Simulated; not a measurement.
# Lu2Pt: from a guess to a relaxed structure, part 2 of 2

The task: take a trial cell of Lu2Pt to zero force and stress.

DFT PBE, scalar-relativistic, plane waves, PAW.

**4. Relaxation on the finer mesh**

The end of the coarse run is made exact in the group found at a tolerance of 0.06 Å and reduced to its primitive cell.

The input, input.yaml:

```yaml
crystal:
  lattice:
    - [0.0, 3.3798395907, 3.3798395907]
    - [3.3798395907, 0.0, 3.3798395907]
    - [3.3798395907, 3.3798395907, 0.0]
  atoms:
    - { symbol: Lu, position: [0.75, 0.75, 0.75] }
    - { symbol: Lu, position: [0.25, 0.25, 0.25] }
    - { symbol: Pt, position: [0.0, 0.0, 0.0] }
basis:
  ecutwfc: 420
kpoints:
  mp_grid: { grid: [12, 12, 12] }
hamiltonian:
  xc: pbe
scf:
  occupations: { method: gaussian, width: 0.1 }
output:
  forces: true
  stress: true
  eigenvalues: true
  write_density: true
  write_potential: true
  elf: true
  volumetric_format: npy
relax:
  adjacent_minimum: "off"
  f_tol: 0.01
  max_steps: 80
  cell: { stress_tol: 0.05 }
```

Run with:

```
$ dft run input.yaml --threads 1 --pin off --max-ram 2048MiB --backend cpu --events-out ev --progress --plain --runs-dir out
```

What it wrote:

```text
Warning: RAYON_NUM_THREADS=1 ignored (pool sized by the plan → 1); use --threads N
Engine: dft, x86_64-unknown-linux-gnu
Pseudopotentials: kind: paw
Pseudopotential: Lu, paw, valence charge 25, recommended cutoff 420 eV (normal), Lu.paw
Pseudopotential: Pt, paw, valence charge 18, recommended cutoff 420 eV (normal), Pt.paw
Functional definition: PBE
  parameter kappa = 0.804
  parameter beta = 0.06672455060314922
  exchange = pbe_x(kappa = kappa, mu = beta*pi^2/3)
  correlation = pbe_c(beta = beta)
Crystal: 3 atoms, lattice volume = 77.218 Å³
Basis set: ecut = 420 eV, 1459 PW (Γ), exchange–correlation on 64×64×64 points (8 copies of the dense FFT grid, shifted against one another)
Bands: 41, of which v1, the nominal top of the filled ones, is band 34 counted from 1 (33 counted from 0)
Symmetry: 48 space group operations
Space group: Fm-3m (ITA 225), of the structure as read, at distance tolerance 4.3e-5 Å
k-points: 72 of 1728
Non-local potential: Lu, projectors of the file, l = 0: 3, l = 1: 2, l = 2: 2, l = 3: 3
Non-local potential: Pt, projectors of the file, l = 0: 3, l = 1: 2, l = 2: 2, l = 3: 1
PAW form: soft (Blöchl's): semilocal exchange-correlation on the pseudo side does not see the compensation charge
PAW one-centre angular grid: Lu, 590 points (default); XC on 64 Gauss nodes
PAW one-centre angular grid: Pt, 590 points (default); XC on 64 Gauss nodes
Initial density: superposition of atomic densities (neutral atoms: chi_scale 0, normalization atom), corrected by the library's trained network
Initial wavefunctions: pseudopotential atomic-orbital guess
Functional: x = pbe(κ = 0.804, μ = 0.2195149727645171), c = pbe(β = 0.06672455060314922)
SCF iter   1: F=—  HF=-41990.526409 eV  |F-HF|=—  |Δ(HF+E_count)|=         —  Δρ=3.76e-3  dr2=1.55e-2  ethr=1.77e-3  ⟨swp⟩=5.6  Hψ=13400  notcnv=0
preconditioner: auto → LDOS  [metal: Δε(μ)=0.027 eV  Ē_g=11.729 eV  σ=0.100 eV  W_gap=0.15  n_scr=26 (ndim 8)  ℏωp=31.6 eV  f_vac=0.037  D(μ)=2.44/eV (n_scr^D=14)  β→1.0]
SCF iter   2: F=—  HF=-41990.527712 eV  |F-HF|=—  |Δ(HF+E_count)|=   1.30e-3  Δρ=4.96e-3  dr2=2.86e-2  ethr=2.27e-5  ⟨swp⟩=3.0  Hψ=7829  notcnv=0  defer=28
SCF iter   3: F=—  HF=-41990.523236 eV  |F-HF|=—  |Δ(HF+E_count)|=   4.48e-3  Δρ=1.53e-3  dr2=2.58e-3  ethr=2.27e-5  ⟨swp⟩=2.0  Hψ=5148  notcnv=0  defer=28
SCF iter   4: F=—  HF=-41990.522840 eV  |F-HF|=—  |Δ(HF+E_count)|=   3.97e-4  Δρ=3.46e-4  dr2=1.17e-4  ethr=3.79e-6  ⟨swp⟩=2.2  Hψ=5241  notcnv=0  defer=28
SCF iter   5: F=—  HF=-41990.522817 eV  |F-HF|=—  |Δ(HF+E_count)|=   2.33e-5  Δρ=1.66e-4  dr2=1.44e-5  ethr=1.71e-7  ⟨swp⟩=3.2  Hψ=7068  notcnv=0  defer=28
SCF iter   6: F=—  HF=-41990.522788 eV  |F-HF|=—  |Δ(HF+E_count)|=   2.89e-5  Δρ=5.42e-5  dr2=1.48e-6  ethr=2.12e-8  ⟨swp⟩=3.0  Hψ=6500  notcnv=0  defer=28
SCF iter   7: F=—  HF=-41990.522785 eV  |F-HF|=—  |Δ(HF+E_count)|=   2.39e-6  Δρ=1.50e-5  dr2=1.03e-7  ethr=2.17e-9  ⟨swp⟩=3.0  Hψ=6641  notcnv=0  defer=28
SCF iter   8: F=-41990.522785 eV  HF=-41990.522785 eV  |F-HF|=2.91e-11  |Δ(HF+E_count)|=   9.20e-8  Δρ=2.56e-6  dr2=2.54e-9  ethr=1.47e-10  ⟨swp⟩=18.0  Hψ=35706  notcnv=0
SCF 1 converged in 8 iterations: F = -41990.522785 eV  dr2 = 2.54e-9
relax step   1: F+E_penalty+E_count = -41990.52278511 eV  Δ(F+E_penalty+E_count) = +0.000e0 eV  max|allowed force component| = 2.776e-17 eV/Å  Δτ_max = 0.0000 Å  P = -0.447 GPa  Ω = 77.218 Å³  (8 SCF iters, dr2 threshold 1.00e-7 eV, accepted)
Crystal: 3 atoms, lattice volume = 76.335 Å³
Initial density: handed on by an earlier stage of this run
Initial wavefunctions: those handed on with the density
iter 1 solved again at ethr=1.18e-5 eV; its pass at ethr=3.10e-3 eV (dr2=8.01e-3 eV) is discarded
SCF iter   1: F=—  HF=-41990.524433 eV  |F-HF|=—  |Δ(HF+E_count)|=         —  Δρ=2.28e-3  dr2=8.23e-3  ethr=1.18e-5  ⟨swp⟩=2.0  Hψ=14357  notcnv=0
preconditioner: auto → LDOS  [metal: Δε(μ)=0.012 eV  Ē_g=11.721 eV  σ=0.100 eV  W_gap=0.07  n_scr=26 (ndim 8)  ℏωp=31.8 eV  f_vac=0.047  D(μ)=2.41/eV (n_scr^D=14)  β→1.0]
SCF iter   2: F=—  HF=-41990.526063 eV  |F-HF|=—  |Δ(HF+E_count)|=   1.63e-3  Δρ=4.01e-3  dr2=1.82e-2  ethr=1.18e-5  ⟨swp⟩=2.0  Hψ=5211  notcnv=0  recentre
SCF iter   3: F=—  HF=-41990.523023 eV  |F-HF|=—  |Δ(HF+E_count)|=   3.04e-3  Δρ=3.34e-4  dr2=1.70e-4  ethr=1.18e-5  ⟨swp⟩=2.1  Hψ=5213  notcnv=0
SCF iter   4: F=—  HF=-41990.522988 eV  |F-HF|=—  |Δ(HF+E_count)|=   3.57e-5  Δρ=9.19e-5  dr2=7.14e-6  ethr=2.50e-7  ⟨swp⟩=2.9  Hψ=6162  notcnv=0
SCF iter   5: F=—  HF=-41990.522990 eV  |F-HF|=—  |Δ(HF+E_count)|=   1.93e-6  Δρ=7.27e-5  dr2=2.38e-6  ethr=1.05e-8  ⟨swp⟩=3.0  Hψ=6419  notcnv=0
SCF iter   6: F=-41990.522986 eV  HF=-41990.522986 eV  |F-HF|=1.13e-7  |Δ(HF+E_count)|=   3.40e-6  Δρ=1.73e-5  dr2=2.03e-7  ethr=4.41e-10  ⟨swp⟩=15.6  Hψ=36024  notcnv=0
SCF 2 converged in 6 iterations: F = -41990.522986 eV  dr2 = 2.03e-7
  Residual-converged pass: ⟨swp⟩=1.0  Hψ=3240  notcnv=0  max |occ|·‖R‖ = 7.1e-9 eV (tolerance 1.0e-8 eV)  dr2=2.03e-7  dr2_onsite=3.65e-8  max |Δocc| = 4.2e-12
relax step   2: F+E_penalty+E_count = -41990.52298611 eV  Δ(F+E_penalty+E_count) = -2.010e-4 eV  max|allowed force component| = 6.785e-17 eV/Å  Δτ_max = 0.0000 Å  P = +0.493 GPa  Ω = 76.335 Å³  energy of the carried Pulay correction = +3.025e-4 eV  (6 SCF iters, dr2 threshold 3.00e-7 eV, rejected (line search))
Crystal: 3 atoms, lattice volume = 76.795 Å³
iter 1 solved again at ethr=2.97e-6 eV; its pass at ethr=3.10e-3 eV (dr2=2.02e-3 eV) is discarded
SCF iter   1: F=—  HF=-41990.523919 eV  |F-HF|=—  |Δ(HF+E_count)|=         —  Δρ=1.18e-3  dr2=2.22e-3  ethr=2.97e-6  ⟨swp⟩=2.1  Hψ=14034  notcnv=0
preconditioner: auto → LDOS  [metal: Δε(μ)=0.035 eV  Ē_g=11.709 eV  σ=0.100 eV  W_gap=0.19  n_scr=26 (ndim 8)  ℏωp=31.7 eV  f_vac=0.049  D(μ)=2.43/eV (n_scr^D=14)  β→1.0]
SCF iter   2: F=—  HF=-41990.524363 eV  |F-HF|=—  |Δ(HF+E_count)|=   4.44e-4  Δρ=2.10e-3  dr2=5.01e-3  ethr=2.97e-6  ⟨swp⟩=2.0  Hψ=5249  notcnv=0  recentre
SCF iter   3: F=—  HF=-41990.523537 eV  |F-HF|=—  |Δ(HF+E_count)|=   8.25e-4  Δρ=1.85e-4  dr2=5.48e-5  ethr=2.97e-6  ⟨swp⟩=2.1  Hψ=5226  notcnv=0
SCF iter   4: F=—  HF=-41990.523528 eV  |F-HF|=—  |Δ(HF+E_count)|=   9.09e-6  Δρ=4.56e-5  dr2=1.75e-6  ethr=8.07e-8  ⟨swp⟩=2.9  Hψ=6102  notcnv=0
SCF iter   5: F=—  HF=-41990.523528 eV  |F-HF|=—  |Δ(HF+E_count)|=   4.67e-8  Δρ=3.55e-5  dr2=5.77e-7  ethr=2.58e-9  ⟨swp⟩=3.0  Hψ=6590  notcnv=0
SCF iter   6: F=—  HF=-41990.523527 eV  |F-HF|=—  |Δ(HF+E_count)|=   8.19e-7  Δρ=8.27e-6  dr2=4.20e-8  ethr=8.49e-10  ⟨swp⟩=3.0  Hψ=7003  notcnv=0
SCF iter   7: F=—  HF=-41990.523527 eV  |F-HF|=—  |Δ(HF+E_count)|=   3.78e-9  Δρ=1.39e-6  dr2=1.15e-9  ethr=6.18e-11  ⟨swp⟩=2.3  Hψ=5708  notcnv=0
SCF iter   8: F=—  HF=-41990.523527 eV  |F-HF|=—  |Δ(HF+E_count)|=  3.13e-10  Δρ=3.21e-7  dr2=5.75e-11  ethr=1.69e-12  ⟨swp⟩=2.5  Hψ=6106  notcnv=0
SCF iter   9: F=-41990.523527 eV  HF=-41990.523527 eV  |F-HF|=1.46e-11  |Δ(HF+E_count)|=  5.82e-11  Δρ=4.97e-8  dr2=1.43e-12  ethr=1.00e-12  ⟨swp⟩=8.7  Hψ=20885  notcnv=0
SCF 3 converged in 9 iterations: F = -41990.523527 eV  dr2 = 1.43e-12
relax step   3: F+E_penalty+E_count = -41990.52352737 eV  Δ(F+E_penalty+E_count) = -7.423e-4 eV  max|allowed force component| = 9.560e-17 eV/Å  Δτ_max = 0.0000 Å  P = -0.004 GPa  Ω = 76.795 Å³  energy of the carried Pulay correction = +1.443e-4 eV  (9 SCF iters, accepted)
Initial wavefunctions: pseudopotential atomic-orbital guess (no wavefunctions were taken with the density)
iter 1 solved again at ethr=4.31e-9 eV; its pass at ethr=3.10e-3 eV (dr2=2.93e-6 eV) is discarded
SCF iter   1: F=—  HF=-41990.523377 eV  |F-HF|=—  |Δ(HF+E_count)|=         —  Δρ=9.59e-6  dr2=1.08e-8  ethr=4.31e-9  ⟨swp⟩=6.0  Hψ=28729  notcnv=0
preconditioner: auto → LDOS  [metal: Δε(μ)=0.033 eV  Ē_g=11.710 eV  σ=0.100 eV  W_gap=0.18  n_scr=26 (ndim 8)  ℏωp=31.7 eV  f_vac=0.047  D(μ)=2.43/eV (n_scr^D=14)  β→1.0]
SCF iter   2: F=—  HF=-41990.523382 eV  |F-HF|=—  |Δ(HF+E_count)|=   5.24e-6  Δρ=6.44e-6  dr2=2.06e-8  ethr=1.59e-11  ⟨swp⟩=4.1  Hψ=9336  notcnv=0
SCF iter   3: F=—  HF=-41990.523382 eV  |F-HF|=—  |Δ(HF+E_count)|=   4.01e-8  Δρ=2.81e-6  dr2=3.98e-9  ethr=1.59e-11  ⟨swp⟩=3.9  Hψ=7323  notcnv=0
SCF iter   4: F=—  HF=-41990.523382 eV  |F-HF|=—  |Δ(HF+E_count)|=   3.01e-9  Δρ=3.56e-7  dr2=8.50e-11  ethr=5.85e-12  ⟨swp⟩=3.0  Hψ=6222  notcnv=0
SCF iter   5: F=—  HF=-41990.523382 eV  |F-HF|=—  |Δ(HF+E_count)|=  1.46e-11  Δρ=3.76e-7  dr2=1.61e-10  ethr=1.00e-12  ⟨swp⟩=10.8  Hψ=24146  notcnv=0
SCF iter   6: F=-41990.523382 eV  HF=-41990.523382 eV  |F-HF|=1.46e-11  |Δ(HF+E_count)|=  2.91e-11  Δρ=5.18e-8  dr2=2.92e-12  ethr=1.00e-12  ⟨swp⟩=7.0  Hψ=20356  notcnv=0
SCF 4 converged in 6 iterations: F = -41990.523382 eV  dr2 = 2.92e-12
relax step   4: F+E_penalty+E_count = -41990.52338210 eV  Δ(F+E_penalty+E_count) = +1.453e-4 eV  max|allowed force component| = 9.560e-17 eV/Å  Δτ_max = 0.0000 Å  P = -0.005 GPa  Ω = 76.795 Å³  stress off target by 5.02e-3 GPa  SCF on the basis re-selected at this cell (its energy is not comparable with the rows above)  (6 SCF iters)
basis re-selected at this cell: Δ(F+E_penalty+E_count) = +1.453e-4 eV, ΔP = -0.001 GPa vs the last step (what re-selecting the basis moved, of the pressure what is left beyond the Pulay correction that the steps carried, after the strain that the cell walked since its last selection, with what the two solves' SCF thresholds leave and, on support functions, any second-order correction that the steps lacked; it is no measure of the basis error at this ecutwfc). This SCF's stress stands 5.02e-3 GPa from its target on what of the cell is left free (relax.cell.stress_tol is 5.00e-2 GPa) and its largest allowed force component is 9.56e-17 eV/Å (relax.f_tol is 1.00e-2 eV/Å): within both
SCF converged after 6 iterations
Free energy (F): -41990.523382 eV
Harris-Foulkes:  -41990.523382 eV  (|F-HF|=1.46e-11)
Internal energy: -41990.511239 eV  (E = F + TS)
E sigma→0 (E₀):  -41990.517311 eV
Entropy (-TS):   -0.012143 eV (-4.048 meV/atom)
Fermi energy:    15.005359 eV
--- Per-component energies (eV) ---
  E_band       = -243.868485
  E_kinetic    = 1473.858460
  E_local      = -15776.181642  (includes V_loc(G=0)·N_el)
  E_nonlocal   = 1351.623626
  E_hartree    = 6556.476296
  E_xc         = -698.974647
  E_vxc        = -820.414084  (∫ρ·V_xc dr)
  E_paw        = -24202.969442  (= ΣΔE_a)
  E_vpaw       = 414.292242  (= ΣTr[D̂ρ^β])
  E_aug_tail   = 0.000278  (compensation charges beyond the density's cutoff)
  E_ewald      = -10694.344169
  E_smearing   = -0.012143  (= −TS)
  E_closure    = 0.000000  (closes the sum)
  Σ components = -41990.523382   (vs F -41990.523382, Δ=0.00e0)
--- Forces (eV/Å), atoms counted from 1 ---
  atom   1  Lu    -0.00000000    -0.00000000    -0.00000000
  atom   2  Lu     0.00000000     0.00000000     0.00000000
  atom   3  Pt    -0.00000000    -0.00000000    -0.00000000
  max |Σ_I F_I| component: 4.63e-17 eV/Å
--- Stress (GPa, compression-positive) ---
       -0.005021       0.000000      -0.000000
        0.000000      -0.005021      -0.000000
       -0.000000       0.000000      -0.005021
  P = ⅓ Tr σ = -0.0050 GPa (-0.050 kbar)
--- Band table (eV; the first three rows and the last of 72) ---
  k-point 0: bands = ["-83.8398", "-41.4154", "-41.3747", "-38.0299", "-38.0299", "-38.0299", "-12.2279", "-12.2279", "-12.2279", "-11.9611", "-11.9611", "-11.9611", "7.9042", "9.8369", "9.8369", "9.8369", "9.8419", "9.8419", "9.8419", "9.8438", "9.8576", "9.8576", "9.8576", "9.8838", "9.8857", "9.8857", "9.8857", "11.0220", "11.0220", "11.4049", "11.4049", "11.4049", "14.1573", "14.1573", "14.1573", "16.4531", "16.4531", "19.3095", "20.5293", "20.5293", "20.5293"]
  k-point 1: bands = ["-83.8398", "-41.4148", "-41.3754", "-38.0299", "-38.0299", "-38.0298", "-12.2235", "-12.2235", "-12.2235", "-11.9676", "-11.9659", "-11.9659", "7.9965", "9.8367", "9.8369", "9.8369", "9.8388", "9.8388", "9.8427", "9.8459", "9.8540", "9.8563", "9.8563", "9.8800", "9.8838", "9.8838", "9.8850", "11.0441", "11.0441", "11.3798", "11.3985", "11.3985", "14.0574", "14.2202", "14.2202", "16.4628", "16.4628", "19.5708", "20.1689", "20.3410", "20.3410"]
  k-point 2: bands = ["-83.8398", "-41.4130", "-41.3775", "-38.0299", "-38.0299", "-38.0295", "-12.2109", "-12.2107", "-12.2107", "-11.9860", "-11.9798", "-11.9798", "8.2645", "9.8287", "9.8287", "9.8306", "9.8383", "9.8383", "9.8450", "9.8450", "9.8528", "9.8537", "9.8537", "9.8728", "9.8784", "9.8784", "9.8829", "11.1048", "11.1048", "11.3204", "11.3818", "11.3818", "13.7852", "14.3991", "14.3991", "16.5010", "16.5010", "19.3844", "19.8573", "19.8573", "20.2463"]
  k-point 71: bands = ["-83.8398", "-41.3958", "-41.3958", "-38.0301", "-38.0287", "-38.0287", "-12.2908", "-12.2766", "-12.0989", "-12.0989", "-11.9238", "-11.9181", "9.7636", "9.7636", "9.7661", "9.7814", "9.7878", "9.8177", "9.8266", "9.8471", "9.8471", "9.8719", "9.8719", "9.8744", "9.8932", "9.8961", "10.8246", "10.8246", "11.0028", "11.0874", "11.4023", "11.6744", "13.5919", "13.5919", "15.2983", "16.4318", "16.4318", "16.4972", "18.1683", "18.7023", "18.7023"]
--- Relaxed structure (3 steps of the walk, 2 accepted, 1 SCFs on fresh bases) ---
  F+E_penalty+E_count = -41990.52338210 eV   max|allowed force component| = 9.560e-17 eV/Å   (the final SCF, on the basis selected at the relaxed cell)
  cell:  # Å, volume = 76.7954 Å³
    - [1.7196880611022617e-34, 3.3736633756753105, 3.3736633756753105]
    - [3.3736633756753105, 1.464919459457482e-34, 3.3736633756753105]
    - [3.3736633756753105, 3.3736633756753105, 1.0190744065791175e-34]
  atoms:
    - { symbol: Lu, position: [0.75, 0.75, 0.75] }
    - { symbol: Lu, position: [0.25, 0.25, 0.25] }
    - { symbol: Pt, position: [-1.0585361423109336e-35, 3.4921799835117724e-35, 2.364393813199189e-35] }
```

Run time: 33 s. Hardware: 1 thread of Intel Xeon 6975P-C (Granite Rapids), shared host; peak memory 0.54 GiB.

Step by step:

| step | E - E(step 1) (eV/cell) | largest force component (eV/Å) | pressure (GPa) | volume (Å³) |
| --- | --- | --- | --- | --- |
| 1 | 0.0000 | 0.0000 | -0.45 | 77.22 |
| 2 | -0.0002 | 0.0000 | 0.49 | 76.33 |
| 3 | -0.0007 | 0.0000 | 0.00 | 76.80 |
| 4 | -0.0006 | 0.0000 | -0.01 | 76.80 |

Step 1 is the start. Step 4 repeats the geometry before it on a plane-wave basis chosen anew for that cell, so its energy need not be comparable with the rows above. Step 2 was tried and not accepted.

Lengths and angles in the start's conventional setting:

|  | before | after | change |
| --- | --- | --- | --- |
| a (Å) | 6.760 | 6.747 | -0.2 % |
| b (Å) | 6.760 | 6.747 | -0.2 % |
| c (Å) | 6.760 | 6.747 | -0.2 % |
| volume (Å³/atom) | 25.74 | 25.60 | -0.5 % |
| shortest distance (Å) | 2.927 | 2.922 | -0.2 % |
| space group (0.01 Å) | Fm-3m | Fm-3m | same |

The run keeps the 48 symmetry operations of the start, so it could not have lowered the symmetry.

Axes a, b and c in the maps are those of this run's conventional cell (a, b, c = 6.747, 6.747, 6.747 Å).

Density in a lattice plane of the grid's cell (edges 6.75 and 6.75 Å, at 0.250 of the third edge), which holds Lu.

Values in e/Å³, 12 rows by 12 columns:
```
 0.13  0.14  0.20  0.30  0.20  0.14  0.13  0.14  0.20  0.30  0.20  0.14
 0.12  0.20  2.21  8.21  2.21  0.20  0.12  0.20  2.21  8.21  2.21  0.20
 0.11  0.30  8.21 39.37  8.21  0.30  0.11  0.30  8.21 39.37  8.21  0.30
 0.12  0.20  2.21  8.21  2.21  0.20  0.12  0.20  2.21  8.21  2.21  0.20
 0.13  0.14  0.20  0.30  0.20  0.14  0.13  0.14  0.20  0.30  0.20  0.14
 0.14  0.13  0.12  0.11  0.12  0.13  0.14  0.13  0.12  0.11  0.12  0.13
 0.13  0.14  0.20  0.30  0.20  0.14  0.13  0.14  0.20  0.30  0.20  0.14
 0.12  0.20  2.21  8.21  2.21  0.20  0.12  0.20  2.21  8.21  2.21  0.20
 0.11  0.30  8.21 39.37  8.21  0.30  0.11  0.30  8.21 39.37  8.21  0.30
 0.12  0.20  2.21  8.21  2.21  0.20  0.12  0.20  2.21  8.21  2.21  0.20
 0.13  0.14  0.20  0.30  0.20  0.14  0.13  0.14  0.20  0.30  0.20  0.14
 0.14  0.13  0.12  0.11  0.12  0.13  0.14  0.13  0.12  0.11  0.12  0.13
```
Columns run along the first of these edges and rows up along the second, over one cell in 12 and 12 even steps from the bottom left corner. Atoms in the plane (fractional): Lu at (0.25, 0.75), Lu at (0.75, 0.25), Lu at (0.25, 0.25), Lu at (0.75, 0.75).

ELF in the same plane.

Ten even steps from '0' (0.08) to '9' (0.87):
```
544200000244544200000244
431001210013431001210013
310158885101310158885101
100489998400100489998400
000599999500000599999500
100489998400100489998400
310158885101310158885101
431001210013431001210013
544200000244544200000244
555421012455555421012455
544200000244544200000244
431001210013431001210013
310158885101310158885101
100489998400100489998400
000599999500000599999500
100489998400100489998400
310158885101310158885101
431001210013431001210013
544200000244544200000244
555421012455555421012455
```
Columns run along the first of these edges and rows up along the second, over one cell in 24 and 20 even steps from the bottom left corner. Atoms in the plane (fractional): Lu at (0.25, 0.75), Lu at (0.75, 0.25), Lu at (0.25, 0.25), Lu at (0.75, 0.75).

Both are smooth fields of the valence electrons: close to the nuclei they are not physical.

The highest ELF values outside the cores: 0.51 between the atoms, 1.8 Å from Pt.

**5. What came out**

The summary covers parts 1 to 2. Changes of volume or cell count from the first structure of part 1.

| quantity | value |
| --- | --- |
| symmetry at the end (tolerance 0.05 Å) | space group Fm-3m (No. 225) |
| conventional cell | a = 6.747 Å, b = 6.747 Å, c = 6.747 Å, α = 90.00°, β = 90.00°, γ = 90.00° |
| volume | 25.60 Å³/atom |
| energy over the elements | -0.88 eV/atom |
| gap on the mesh | none (metal) |

What this shows: The space group Fm-3m (No. 225) is kept, and the volume per atom shrinks by 8.8 % from the first guess. A negative formation energy is needed for stability but isn't enough; other structures and compounds were not set against it here. No finished test with a distortion of lower symmetry is shown, so the end may be a saddle point. Spin-orbit coupling is left out for Lu, Pt.
